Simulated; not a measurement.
# Co3W: convergence and cost

The task, for Co3W: sweep the k-point mesh shifted by half a step.

Program: an electronic-structure code. Level of theory: DFT PBEsol, scalar-relativistic, plane waves, PAW. These are calculated values, not measurements.

2 further runs of the same task are left out: 1 that didn't finish, 1 set aside as unsound or not needed. Runs told in other sessions of the task aren't counted.

## (1) The system as given

Symmetry: Pm-3m, No. 221, cubic system. The conventional cell has a = 3.567 Å, b = 3.567 Å, c = 3.567 Å, α = 90.00°, β = 90.00°, γ = 90.00°. Around Co (site symmetry 4/mmm) lie 8 Co at 2.52 Å and 4 W at 2.52 Å. W (site symmetry m-3m) is surrounded by 12 Co at 2.52 Å.

As a file:

```
CELL_PARAMETERS angstrom
3.56687 0.00000 0.00000
0.00000 3.56687 0.00000
0.00000 0.00000 3.56687
ATOMIC_POSITIONS crystal
Co 0.50000 0.50000 0.00000
Co 0.50000 0.00000 0.50000
Co 0.00000 0.50000 0.50000
W 0.00000 0.00000 0.00000
```

The structure comes from the Materials Project (structure only); it is used as listed.

## (2) The base input

Contents of input.yaml:

```yaml
crystal:
  lattice:
    - [3.5668730067, 0.0, 0.0]
    - [0.0, 3.5668730067, 0.0]
    - [0.0, 0.0, 3.5668730067]
  atoms:
    - { symbol: Co, position: [0.5, 0.5, 0.0], spin: -0.24 }
    - { symbol: Co, position: [0.5, 0.0, 0.5], spin: -0.24 }
    - { symbol: Co, position: [0.0, 0.5, 0.5], spin: -0.24 }
    - { symbol: W, position: [0.0, 0.0, 0.0] }
basis:
  ecutwfc: 420
kpoints:
  mp_grid: { grid: [12, 12, 12] }
hamiltonian:
  xc: pbesol
scf:
  occupations: { method: gaussian, width: 0.1 }
output:
  forces: true
  stress: true
  eigenvalues: true
  populations: true
  write_density: true
  write_potential: true
  elf: true
  volumetric_format: npy
magnetization:
  spin_polarized: true
```

Its results, from an earlier run: -6383.9798 eV/atom at zero smearing, pressure -4.07 GPa, largest force 0.000 eV/Å, no gap on the mesh, site moments Co -0.25 (×3), W +0.07 μB, in 12 SCF cycles and 34 s.

## (3) K-point mesh shifted by half a step: 6×6×6

Contents of input.yaml:

```yaml
crystal:
  lattice:
    - [3.5668730067, 0.0, 0.0]
    - [0.0, 3.5668730067, 0.0]
    - [0.0, 0.0, 3.5668730067]
  atoms:
    - { symbol: Co, position: [0.5, 0.5, 0.0], spin: -0.27 }
    - { symbol: Co, position: [0.5, 0.0, 0.5], spin: -0.27 }
    - { symbol: Co, position: [0.0, 0.5, 0.5], spin: -0.27 }
    - { symbol: W, position: [0.0, 0.0, 0.0] }
basis:
  ecutwfc: 420
kpoints:
  mp_grid: { grid: [6, 6, 6], shift: [0.5, 0.5, 0.5] }
hamiltonian:
  xc: pbesol
scf:
  occupations: { method: gaussian, width: 0.1 }
output:
  forces: true
  stress: true
  eigenvalues: true
  populations: true
magnetization:
  spin_polarized: true
```

The run is started by

```
dft run input.yaml --threads 1 --pin off --max-ram 2560MiB --backend cpu --events-out ev --progress --plain --runs-dir out
```

Log (excerpt; [...] marks lines left out):

```text
Warning: RAYON_NUM_THREADS=1 ignored (pool sized by the plan → 1); use --threads N
[...]
Pseudopotentials: kind: paw
Pseudopotential: Co, paw, valence charge 17, recommended cutoff 420 eV (normal), Co.paw
Pseudopotential: W, paw, valence charge 14, recommended cutoff 420 eV (normal), W.paw
Functional definition: PBEsol
[...]
Crystal: 4 atoms, lattice volume = 45.380 Å³
Basis set: ecut = 420 eV, 895 PW (Γ), exchange–correlation on 48×48×48 points (8 copies of the dense FFT grid, shifted against one another)
Bands: 40, of which v1, the nominal top of the filled ones, is band 33 counted from 1 (32 counted from 0)
Symmetry: 48 space group operations
Space group: Pm-3m (ITA 221), of the structure as read, at distance tolerance 3.6e-5 Å
Magnetic group: BNS 221.92 (UNI 1594), of the structure as read, at distance tolerance 3.6e-5 Å
k-points: 10 of 216
[...]
Starting moments: Σ|m| = 0.81 μB on 3 of 4 sites
[...]
SCF iter   1: F=—  HF=-25535.099987 eV  |F-HF|=—  |Δ(HF+E_count)|=         —  Δρ=9.09e-2 (↑5.90e-2 ↓9.09e-2)  dr2=5.58e0  dr2_m=1.43e-1  M=-0.250 μB ∫|m|=0.333 μB  β_m=0.30  ethr=3.10e-3  ⟨swp⟩=5.0  Hψ=2487  notcnv=0
[...]
spin=Collinear: Kerker preconditioning applied to the charge; magnetization (m = ρ↑ − ρ↓) channel mixes plain (no charge-response kernel on spin).
[...]
SCF iter  14: F=-25535.923588 eV  HF=-25535.923588 eV  |F-HF|=1.31e-9  |Δ(HF+E_count)|=  2.18e-11  Δρ=1.14e-6 (↑7.62e-7 ↓1.14e-6)  dr2=1.32e-9  dr2_m=1.79e-11  M=-0.276 μB ∫|m|=0.433 μB  ethr=7.70e-12  ⟨swp⟩=8.0  Hψ=2776  notcnv=0
[...]
SCF converged after 14 iterations
Magnetization: -0.2759 μB (32.3620 up, 32.6380 down)
Absolute magnetization: 0.4334 μB (∫|ρ↑−ρ↓|, with the PAW one-centre terms)
Spin contamination: 0.0026 ħ² per cell (⟨S²⟩ above its minimum at these occupations)
Per-site moments (μB) at R_I (Å): [(-0.11686663331392333, 1.0403910374008882), (-0.11686663331392344, 1.0403910374008882), (-0.11686663331392336, 1.0403910374008882), (0.0384090012090094, 1.0403910374008882)]
Free energy (F): -25535.923588 eV
[...]
E sigma→0 (E₀):  -25535.914832 eV
Entropy (-TS):   -0.017511 eV (-4.378 meV/atom)
Fermi energy:    21.343308 eV
[...]
--- Forces (eV/Å), atoms counted from 1 ---
  atom   1  Co     0.00000000    -0.00000000     0.00000000
  atom   2  Co    -0.00000000    -0.00000000     0.00000000
  atom   3  Co     0.00000000     0.00000000     0.00000000
  atom   4  W     -0.00000000    -0.00000000    -0.00000000
[...]
--- Stress (GPa, compression-positive) ---
       -4.227583      -0.000000       0.000000
       -0.000000      -4.227583       0.000000
        0.000000       0.000000      -4.227583
  P = ⅓ Tr σ = -4.2276 GPa (-42.276 kbar)
--- Band table (eV; the first three rows and the last of 20) ---
[...]
--- Löwdin populations: 4 sites ---
  site symbol       q [e]    m [muB]
     0     Co     16.7620    -0.1176
     1     Co     16.7620    -0.1176
     2     Co     16.7620    -0.1176
     3      W     13.9458     0.0611
  spilling = 0.011820 (of n_electrons = 65.000000)
```

It took 6.7 s on 1 thread of Intel Xeon Platinum 8259CL at 2.50GHz (Skylake/Cascade Lake), shared host; peak memory 0.43 GiB.

Read-out: -6383.9787 eV/atom at zero smearing, pressure -4.23 GPa and no gap on the mesh. Site moments in spheres: Co -0.12 (×3) μB; cell moment -0.28 μB.

## (4) K-point mesh shifted by half a step: 8×8×8

Edit input.yaml of step 3 so:

```diff
@@ -13,3 +13,3 @@
 kpoints:
-  mp_grid: { grid: [6, 6, 6], shift: [0.5, 0.5, 0.5] }
+  mp_grid: { grid: [8, 8, 8], shift: [0.5, 0.5, 0.5] }
 hamiltonian:
```

The run is started by

```
dft run input.yaml --threads 1 --pin off --max-ram 2560MiB --backend cpu --events-out ev --progress --plain --runs-dir out
```

Log (excerpt; [...] marks lines left out):

```text
Warning: RAYON_NUM_THREADS=1 ignored (pool sized by the plan → 1); use --threads N
[...]
[... 4 set-up lines as earlier in the session ...]
[...]
Crystal: 4 atoms, lattice volume = 45.380 Å³
Basis set: ecut = 420 eV, 895 PW (Γ), exchange–correlation on 48×48×48 points (8 copies of the dense FFT grid, shifted against one another)
Bands: 40, of which v1, the nominal top of the filled ones, is band 33 counted from 1 (32 counted from 0)
[... 2 set-up lines as earlier in the session ...]
Magnetic group: BNS 221.92 (UNI 1594), of the structure as read, at distance tolerance 3.6e-5 Å
k-points: 20 of 512
[...]
Starting moments: Σ|m| = 0.81 μB on 3 of 4 sites
[...]
Free energy (F): -25535.927179 eV
[...]
E sigma→0 (E₀):  -25535.919972 eV
Entropy (-TS):   -0.014414 eV (-3.603 meV/atom)
Fermi energy:    21.374852 eV
[...]
--- Forces (eV/Å), atoms counted from 1 ---
  atom   1  Co     0.00000000    -0.00000000     0.00000000
  atom   2  Co     0.00000000    -0.00000000     0.00000000
  atom   3  Co     0.00000000     0.00000000     0.00000000
  atom   4  W     -0.00000000    -0.00000000     0.00000000
[...]
--- Stress (GPa, compression-positive) ---
       -4.084632      -0.000000       0.000000
       -0.000000      -4.084632       0.000000
        0.000000       0.000000      -4.084632
  P = ⅓ Tr σ = -4.0846 GPa (-40.846 kbar)
--- Band table (eV; the first three rows and the last of 40) ---
[...]
--- Löwdin populations: 4 sites ---
  site symbol       q [e]    m [muB]
     0     Co     16.7631    -0.2491
     1     Co     16.7631    -0.2491
     2     Co     16.7631    -0.2491
     3      W     13.9443     0.1217
  spilling = 0.011790 (of n_electrons = 65.000000)
```

It took 12 s on 1 thread of Intel Xeon Platinum 8259CL at 2.50GHz (Skylake/Cascade Lake), shared host; peak memory 0.47 GiB.

Result: -6383.9800 eV/atom at zero smearing, pressure -4.08 GPa and no gap on the mesh. Site moments in spheres: Co -0.25 (×3), W +0.08 μB; cell moment -0.59 μB.

## (5) K-point mesh shifted by half a step: 10×10×10

Edit input.yaml of step 4 so:

```diff
@@ -13,3 +13,3 @@
 kpoints:
-  mp_grid: { grid: [8, 8, 8], shift: [0.5, 0.5, 0.5] }
+  mp_grid: { grid: [10, 10, 10], shift: [0.5, 0.5, 0.5] }
 hamiltonian:
```

The run is started by

```
dft run input.yaml --threads 1 --pin off --max-ram 2560MiB --backend cpu --events-out ev --progress --plain --runs-dir out
```

Log (excerpt; [...] marks lines left out):

```text
Warning: RAYON_NUM_THREADS=1 ignored (pool sized by the plan → 1); use --threads N
[...]
[... 4 set-up lines as earlier in the session ...]
[...]
Crystal: 4 atoms, lattice volume = 45.380 Å³
Basis set: ecut = 420 eV, 895 PW (Γ), exchange–correlation on 48×48×48 points (8 copies of the dense FFT grid, shifted against one another)
Bands: 40, of which v1, the nominal top of the filled ones, is band 33 counted from 1 (32 counted from 0)
[... 2 set-up lines as earlier in the session ...]
Magnetic group: BNS 221.92 (UNI 1594), of the structure as read, at distance tolerance 3.6e-5 Å
k-points: 35 of 1000
[...]
Starting moments: Σ|m| = 0.81 μB on 3 of 4 sites
[...]
Free energy (F): -25535.924872 eV
[...]
E sigma→0 (E₀):  -25535.917233 eV
Entropy (-TS):   -0.015277 eV (-3.819 meV/atom)
Fermi energy:    21.359701 eV
[...]
--- Forces (eV/Å), atoms counted from 1 ---
  atom   1  Co     0.00000000     0.00000000     0.00000000
  atom   2  Co    -0.00000000    -0.00000000    -0.00000000
  atom   3  Co     0.00000000     0.00000000    -0.00000000
  atom   4  W     -0.00000000     0.00000000    -0.00000000
[...]
--- Stress (GPa, compression-positive) ---
       -4.099374      -0.000000       0.000000
       -0.000000      -4.099374       0.000000
        0.000000       0.000000      -4.099374
  P = ⅓ Tr σ = -4.0994 GPa (-40.994 kbar)
--- Band table (eV; the first three rows and the last of 70) ---
[...]
--- Löwdin populations: 4 sites ---
  site symbol       q [e]    m [muB]
     0     Co     16.7631    -0.2333
     1     Co     16.7631    -0.2333
     2     Co     16.7631    -0.2333
     3      W     13.9439     0.1107
  spilling = 0.011797 (of n_electrons = 65.000000)
```

Wall time 16 s (1 thread of Intel Xeon Platinum 8259CL at 2.50GHz (Skylake/Cascade Lake), shared host); peak memory 0.51 GiB.

Read-out: -6383.9793 eV/atom at zero smearing, pressure -4.10 GPa and no gap on the mesh. Site moments in spheres: Co -0.23 (×3), W +0.07 μB; cell moment -0.56 μB.

## (6) What the k-point mesh shifted by half a step changes

Energies are per atom, extrapolated to zero smearing, and count from the base run (12×12×12 mesh through Γ, Gaussian smearing of 0.1 eV). Pressure is positive in compression.

```
shifted mesh  ΔE (meV/atom)  pressure (GPa)  cell moment (μB)  irreducible points  SCF cycles  CPU time
       6×6×6           1.09           -4.23             -0.28                  10          14     6.6 s
       8×8×8          -0.20           -4.08             -0.59                  20          13      12 s
    10×10×10           0.49           -4.10             -0.56                  35          13      16 s
```

CPU times come from a shared host, so they are rough.

## (7) Results

| quantity | value |
| --- | --- |
| largest energy shift, k-point mesh shifted by half a step | 1.09 meV/atom at 6×6×6 |

What this shows: The densest shifted mesh lands 0.49 meV/atom from the base run. The cell's moment varies from 0.28 to 0.59 μB over the series. The runs treat W without spin-orbit coupling.
